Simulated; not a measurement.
# GeH (doublet): PBE, BLYP, r2SCAN, B97M-V, PBE0, B3LYP, wB97M-V, B2PLYP over vertical spin and charge gaps, def2-QZVPP

How well do these functionals follow the top wave-function level for GeH (doublet) over vertical spin and charge gaps?

Computed with an electronic-structure code, Gaussian basis. Level: def2-QZVPP, all electrons in the functionals, frozen cores in the correlation of double hybrids and RPA.

The runs, in order: PBE, BLYP, r2SCAN, B97M-V, PBE0, B3LYP, wB97M-V, B2PLYP, at charge 0, doublet; charge 0, quartet; charge 1, singlet; charge 1, triplet.

8 further runs of the same task are left out: 8 set aside as unsound or not needed.

## 1. The geometry

The geometry is a PBE0/def2-TZVP stationary point (not a proven minimum). No spin-orbit coupling is included. The filled d shell of Ge may be among the frozen orbitals whatever the setting's name suggests; the logs give the count.

2 atoms, charge 0, spin multiplicity 2.

Atoms are counted from 1 here; the program's logs count them from 0.

Bond lengths: Ge1–H2 1.601 Å.

No dispersion term is added; B97M-V, wB97M-V hold VV10 nonlocal correlation. B3LYP takes the VWN-RPA correlation.

The geometry shown and the zero of energy belong to the point charge 0, doublet. The yardstick, RCCSD(T), and other wave-function levels (R restricted, U unrestricted, valence and pair active spaces) come from earlier runs.

## 2. PBE, charge 0, doublet

The input, in.yaml:

```yaml
crystal:
  periodic: [false, false, false]
  atoms:
    - {symbol: Ge, position_ang: [0.000000, 0.000000, 0.000000]}
    - {symbol: H, position_ang: [0.000000, 0.000000, 1.601240]}
basis:
  gaussian: {orbitals: "def2-QZVPP.json"}
magnetization: {spin_polarized: true, initial_magnetization: 1}
hamiltonian: {xc: {name: PBE}}
output: {orbitals: {seedname: orbitals}}
```

Command:

```
$ dft run in.yaml --threads 2 --pin off --events-out ev --progress --plain --max-ram 24576MiB --backend cuda --devices 0, --max-vram 18GiB
```

Log, cut to the lines that bear on the results:

```text
Functional definition: PBE
  name "PBE"
  cite "Perdew, Burke & Ernzerhof, Phys. Rev. Lett. 77, 3865 (1996) doi:10.1103/PhysRevLett.77.3865"
  parent pbe
[...]
567 factors; their error is unknown
[...]
mean field -56525.03939072 eV, -2077.2568835610 hartree, gradient 5.3e-5 eV, S^2 0.752908; 1 other end points of the search recorded, 0 dependent functions left out
reference -56525.03942230 eV, -2077.2568847216 hartree; 17, 16 occupied and 102, 103 virtual orbitals, 567 factors
Total energy: -56525.03942230 eV, -2077.2568847216 hartree
```

It took 4.5 s on 1 × H100 (card shared with other runs) with 2 threads of AMD EPYC 7R13, shared host; peak host memory 0.74 GiB.

From the report: ⟨S²⟩ of the determinant 0.753 (pure doublet: 0.75).

## 3. PBE, charge 0, quartet

in.yaml: that of step 2 with these lines changed.

```diff
@@ -7,3 +7,3 @@
   gaussian: {orbitals: "def2-QZVPP.json"}
-magnetization: {spin_polarized: true, initial_magnetization: 1}
+magnetization: {spin_polarized: true, initial_magnetization: 3}
 hamiltonian: {xc: {name: PBE}}
```

Launched as before.

Log, cut to the lines that bear on the results:

```text
Functional definition: PBE
  name "PBE"
  cite "Perdew, Burke & Ernzerhof, Phys. Rev. Lett. 77, 3865 (1996) doi:10.1103/PhysRevLett.77.3865"
  parent pbe
[...]
567 factors; their error is unknown
[...]
mean field -56523.10554805 eV, -2077.1858161539 hartree, gradient 5.2e-5 eV, S^2 3.751976; 0 other end points of the search recorded, 0 dependent functions left out
reference -56523.10558342 eV, -2077.1858174535 hartree; 18, 15 occupied and 101, 104 virtual orbitals, 567 factors
Total energy: -56523.10558342 eV, -2077.1858174535 hartree
```

It took 4.1 s on 1 × H100 (card shared with other runs) with 2 threads of AMD EPYC 7R13, shared host; peak host memory 0.74 GiB.

From the report: ⟨S²⟩ of the determinant 3.752 (pure quartet: 3.75).

From charge 0, doublet: +186.6 kJ/mol.

## 4. PBE, charge 1, singlet

in.yaml: that of step 3 with these lines changed.

```diff
@@ -7,3 +7,3 @@
   gaussian: {orbitals: "def2-QZVPP.json"}
-magnetization: {spin_polarized: true, initial_magnetization: 3}
+total_charge: 1
 hamiltonian: {xc: {name: PBE}}
```

Same command.

Log, cut to the lines that bear on the results:

```text
Functional definition: PBE
  name "PBE"
  cite "Perdew, Burke & Ernzerhof, Phys. Rev. Lett. 77, 3865 (1996) doi:10.1103/PhysRevLett.77.3865"
  parent pbe
[...]
567 factors; their error is unknown
[...]
mean field -56517.25891239 eV, -2076.9709562565 hartree, gradient 1.6e-5 eV, S^2 0.000000; 0 other end points of the search recorded, 0 dependent functions left out
reference -56517.25894509 eV, -2076.9709574581 hartree; 16, 16 occupied and 103, 103 virtual orbitals, 567 factors
Total energy: -56517.25894509 eV, -2076.9709574581 hartree
```

Run time: 2.2 s. Hardware: 1 × H100 (card shared with other runs) with 2 threads of AMD EPYC 7R13, shared host; peak host memory 0.74 GiB.

From charge 0, doublet: +750.7 kJ/mol.

## 5. PBE, charge 1, triplet

in.yaml: that of step 4 with these lines changed.

```diff
@@ -8,2 +8,3 @@
 total_charge: 1
+magnetization: {spin_polarized: true, initial_magnetization: 2}
 hamiltonian: {xc: {name: PBE}}
```

The command is unchanged.

Log, cut to the lines that bear on the results:

```text
Functional definition: PBE
  name "PBE"
  cite "Perdew, Burke & Ernzerhof, Phys. Rev. Lett. 77, 3865 (1996) doi:10.1103/PhysRevLett.77.3865"
  parent pbe
[...]
567 factors; their error is unknown
[...]
mean field -56514.99440279 eV, -2076.8877370633 hartree, gradient 4.1e-6 eV, S^2 2.004157; 1 other end points of the search recorded, 0 dependent functions left out
reference -56514.99444257 eV, -2076.8877385254 hartree; 17, 15 occupied and 102, 104 virtual orbitals, 567 factors
Total energy: -56514.99444257 eV, -2076.8877385254 hartree
```

Wall time 3.7 s (1 × H100 (card shared with other runs) with 2 threads of AMD EPYC 7R13, shared host); peak host memory 0.75 GiB.

From the report: ⟨S²⟩ of the determinant 2.004 (pure triplet: 2.00).

From charge 0, doublet: +969.2 kJ/mol.

## 6. BLYP, charge 0, doublet

The input, in.yaml:

```yaml
crystal:
  periodic: [false, false, false]
  atoms:
    - {symbol: Ge, position_ang: [0.000000, 0.000000, 0.000000]}
    - {symbol: H, position_ang: [0.000000, 0.000000, 1.601240]}
basis:
  gaussian: {orbitals: "def2-QZVPP.json"}
magnetization: {spin_polarized: true, initial_magnetization: 1}
hamiltonian: {xc: {name: BLYP}}
```

Same command.

Log, cut to the lines that bear on the results:

```text
Functional definition: BLYP
  name "BLYP"
  cite "Becke, Phys. Rev. A 38, 3098 (1988) doi:10.1103/PhysRevA.38.3098"
  cite "Lee, Yang & Parr, Phys. Rev. B 37, 785 (1988) doi:10.1103/PhysRevB.37.785"
[...]
567 factors; their error is unknown
[...]
mean field -56535.45369455 eV, -2077.6396021678 hartree, gradient 5.5e-6 eV, S^2 0.751935; 1 other end points of the search recorded, 0 dependent functions left out
reference -56535.45392576 eV, -2077.6396106648 hartree; 17, 16 occupied and 102, 103 virtual orbitals, 567 factors
Total energy: -56535.45392576 eV, -2077.6396106648 hartree
```

Wall time 3.1 s (1 × H100 (card shared with other runs) with 2 threads of AMD EPYC 7R13, shared host); peak host memory 0.74 GiB.

From the report: ⟨S²⟩ of the determinant 0.752 (pure doublet: 0.75).

## 7. BLYP, charge 0, quartet

in.yaml: that of step 6 with these lines changed.

```diff
@@ -7,3 +7,3 @@
   gaussian: {orbitals: "def2-QZVPP.json"}
-magnetization: {spin_polarized: true, initial_magnetization: 1}
+magnetization: {spin_polarized: true, initial_magnetization: 3}
 hamiltonian: {xc: {name: BLYP}}
```

Same command.

Log, cut to the lines that bear on the results:

```text
Functional definition: BLYP
  name "BLYP"
  cite "Becke, Phys. Rev. A 38, 3098 (1988) doi:10.1103/PhysRevA.38.3098"
  cite "Lee, Yang & Parr, Phys. Rev. B 37, 785 (1988) doi:10.1103/PhysRevB.37.785"
[...]
567 factors; their error is unknown
[...]
mean field -56533.25171278 eV, -2077.5586808303 hartree, gradient 2.9e-5 eV, S^2 3.752014; 0 other end points of the search recorded, 0 dependent functions left out
reference -56533.25195009 eV, -2077.5586895514 hartree; 18, 15 occupied and 101, 104 virtual orbitals, 567 factors
Total energy: -56533.25195009 eV, -2077.5586895514 hartree
```

It took 2.2 s on 1 × H100 (card shared with other runs) with 2 threads of AMD EPYC 7R13, shared host; peak host memory 0.74 GiB.

From the report: ⟨S²⟩ of the determinant 3.752 (pure quartet: 3.75).

From charge 0, doublet: +212.5 kJ/mol.

## 8. BLYP, charge 1, singlet

in.yaml: that of step 7 with these lines changed.

```diff
@@ -7,3 +7,3 @@
   gaussian: {orbitals: "def2-QZVPP.json"}
-magnetization: {spin_polarized: true, initial_magnetization: 3}
+total_charge: 1
 hamiltonian: {xc: {name: BLYP}}
```

Launched as before.

Log, cut to the lines that bear on the results:

```text
Functional definition: BLYP
  name "BLYP"
  cite "Becke, Phys. Rev. A 38, 3098 (1988) doi:10.1103/PhysRevA.38.3098"
  cite "Lee, Yang & Parr, Phys. Rev. B 37, 785 (1988) doi:10.1103/PhysRevB.37.785"
[...]
567 factors; their error is unknown
[...]
mean field -56527.82049774 eV, -2077.3590873591 hartree, gradient 3.6e-5 eV, S^2 0.000000; 0 other end points of the search recorded, 0 dependent functions left out
reference -56527.82073911 eV, -2077.3590962294 hartree; 16, 16 occupied and 103, 103 virtual orbitals, 567 factors
Total energy: -56527.82073911 eV, -2077.3590962294 hartree
```

Run time: 2.8 s. Hardware: 1 × H100 (card shared with other runs) with 2 threads of AMD EPYC 7R13, shared host; peak host memory 0.74 GiB.

From charge 0, doublet: +736.5 kJ/mol.

## 9. BLYP, charge 1, triplet

in.yaml: that of step 8 with these lines changed.

```diff
@@ -8,2 +8,3 @@
 total_charge: 1
+magnetization: {spin_polarized: true, initial_magnetization: 2}
 hamiltonian: {xc: {name: BLYP}}
```

Same command.

Log, cut to the lines that bear on the results:

```text
Functional definition: BLYP
  name "BLYP"
  cite "Becke, Phys. Rev. A 38, 3098 (1988) doi:10.1103/PhysRevA.38.3098"
  cite "Lee, Yang & Parr, Phys. Rev. B 37, 785 (1988) doi:10.1103/PhysRevB.37.785"
[...]
567 factors; their error is unknown
[...]
mean field -56525.40915776 eV, -2077.2704722493 hartree, gradient 7.1e-5 eV, S^2 2.003690; 1 other end points of the search recorded, 0 dependent functions left out
reference -56525.40940079 eV, -2077.2704811803 hartree; 17, 15 occupied and 102, 104 virtual orbitals, 567 factors
Total energy: -56525.40940079 eV, -2077.2704811803 hartree
```

Run time: 6 s. Hardware: 1 × H100 (card shared with other runs) with 2 threads of AMD EPYC 7R13, shared host; peak host memory 0.74 GiB.

From the report: ⟨S²⟩ of the determinant 2.004 (pure triplet: 2.00).

From charge 0, doublet: +969.1 kJ/mol.

## 10. r2SCAN, charge 0, doublet

The input, in.yaml:

```yaml
crystal:
  periodic: [false, false, false]
  atoms:
    - {symbol: Ge, position_ang: [0.000000, 0.000000, 0.000000]}
    - {symbol: H, position_ang: [0.000000, 0.000000, 1.601240]}
basis:
  gaussian: {orbitals: "def2-QZVPP.json"}
magnetization: {spin_polarized: true, initial_magnetization: 1}
hamiltonian: {xc: {name: r2SCAN}}
```

Launched as before.

Log, cut to the lines that bear on the results:

```text
Functional definition: r2SCAN
  name "r2SCAN"
  cite "Furness, Kaplan, Ning, Perdew & Sun, J. Phys. Chem. Lett. 11, 8208 (2020) doi:10.1021/acs.jpclett.0c02405"
  cite "Furness, Kaplan, Ning, Perdew & Sun, J. Phys. Chem. Lett. 11, 9248 (2020) doi:10.1021/acs.jpclett.0c03077"
  parent r2scan
[...]
567 factors; their error is unknown
[...]
mean field -56533.21417044 eV, -2077.5573011747 hartree, gradient 4.8e-5 eV, S^2 0.756423; 2 other end points of the search recorded, 0 dependent functions left out
reference -56533.21418372 eV, -2077.5573016630 hartree; 17, 16 occupied and 102, 103 virtual orbitals, 567 factors
Total energy: -56533.21418372 eV, -2077.5573016630 hartree
```

Run time: 2.8 s. Hardware: 1 × H100 (card shared with other runs) with 2 threads of AMD EPYC 7R13, shared host; peak host memory 0.75 GiB.

From the report: ⟨S²⟩ of the determinant 0.756 (pure doublet: 0.75).

## 11. r2SCAN, charge 0, quartet

in.yaml: that of step 10 with these lines changed.

```diff
@@ -7,3 +7,3 @@
   gaussian: {orbitals: "def2-QZVPP.json"}
-magnetization: {spin_polarized: true, initial_magnetization: 1}
+magnetization: {spin_polarized: true, initial_magnetization: 3}
 hamiltonian: {xc: {name: r2SCAN}}
```

The command is unchanged.

Log, cut to the lines that bear on the results:

```text
Functional definition: r2SCAN
  name "r2SCAN"
  cite "Furness, Kaplan, Ning, Perdew & Sun, J. Phys. Chem. Lett. 11, 8208 (2020) doi:10.1021/acs.jpclett.0c02405"
  cite "Furness, Kaplan, Ning, Perdew & Sun, J. Phys. Chem. Lett. 11, 9248 (2020) doi:10.1021/acs.jpclett.0c03077"
  parent r2scan
[...]
567 factors; their error is unknown
[...]
mean field -56531.48171737 eV, -2077.4936346988 hartree, gradient 3.3e-5 eV, S^2 3.754330; 0 other end points of the search recorded, 0 dependent functions left out
reference -56531.48173100 eV, -2077.4936351995 hartree; 18, 15 occupied and 101, 104 virtual orbitals, 567 factors
Total energy: -56531.48173100 eV, -2077.4936351995 hartree
```

It took 2 s on 1 × H100 (card shared with other runs) with 2 threads of AMD EPYC 7R13, shared host; peak host memory 0.76 GiB.

From the report: ⟨S²⟩ of the determinant 3.754 (pure quartet: 3.75).

From charge 0, doublet: +167.2 kJ/mol.

## 12. r2SCAN, charge 1, singlet

in.yaml: that of step 11 with these lines changed.

```diff
@@ -7,3 +7,3 @@
   gaussian: {orbitals: "def2-QZVPP.json"}
-magnetization: {spin_polarized: true, initial_magnetization: 3}
+total_charge: 1
 hamiltonian: {xc: {name: r2SCAN}}
```

Launched as before.

Log, cut to the lines that bear on the results:

```text
Functional definition: r2SCAN
  name "r2SCAN"
  cite "Furness, Kaplan, Ning, Perdew & Sun, J. Phys. Chem. Lett. 11, 8208 (2020) doi:10.1021/acs.jpclett.0c02405"
  cite "Furness, Kaplan, Ning, Perdew & Sun, J. Phys. Chem. Lett. 11, 9248 (2020) doi:10.1021/acs.jpclett.0c03077"
  parent r2scan
[...]
567 factors; their error is unknown
[...]
mean field -56525.24096163 eV, -2077.2642911553 hartree, gradient 1.7e-5 eV, S^2 0.000000; 0 other end points of the search recorded, 0 dependent functions left out
reference -56525.24097243 eV, -2077.2642915523 hartree; 16, 16 occupied and 103, 103 virtual orbitals, 567 factors
Total energy: -56525.24097243 eV, -2077.2642915523 hartree
```

It took 3.7 s on 1 × H100 (card shared with other runs) with 2 threads of AMD EPYC 7R13, shared host; peak host memory 0.74 GiB.

From charge 0, doublet: +769.3 kJ/mol.

## 13. r2SCAN, charge 1, triplet

in.yaml: that of step 12 with these lines changed.

```diff
@@ -8,2 +8,3 @@
 total_charge: 1
+magnetization: {spin_polarized: true, initial_magnetization: 2}
 hamiltonian: {xc: {name: r2SCAN}}
```

Same command.

Log, cut to the lines that bear on the results:

```text
Functional definition: r2SCAN
  name "r2SCAN"
  cite "Furness, Kaplan, Ning, Perdew & Sun, J. Phys. Chem. Lett. 11, 8208 (2020) doi:10.1021/acs.jpclett.0c02405"
  cite "Furness, Kaplan, Ning, Perdew & Sun, J. Phys. Chem. Lett. 11, 9248 (2020) doi:10.1021/acs.jpclett.0c03077"
  parent r2scan
[...]
567 factors; their error is unknown
[...]
mean field -56523.19286216 eV, -2077.1890248882 hartree, gradient 1.1e-5 eV, S^2 2.010255; 1 other end points of the search recorded, 0 dependent functions left out
reference -56523.19287717 eV, -2077.1890254397 hartree; 17, 15 occupied and 102, 104 virtual orbitals, 567 factors
Total energy: -56523.19287717 eV, -2077.1890254397 hartree
```

Wall time 4.1 s (1 × H100 (card shared with other runs) with 2 threads of AMD EPYC 7R13, shared host); peak host memory 0.76 GiB.

From the report: ⟨S²⟩ of the determinant 2.010 (pure triplet: 2.00).

From charge 0, doublet: +966.9 kJ/mol.

(Part 1 of 3 ends here.)
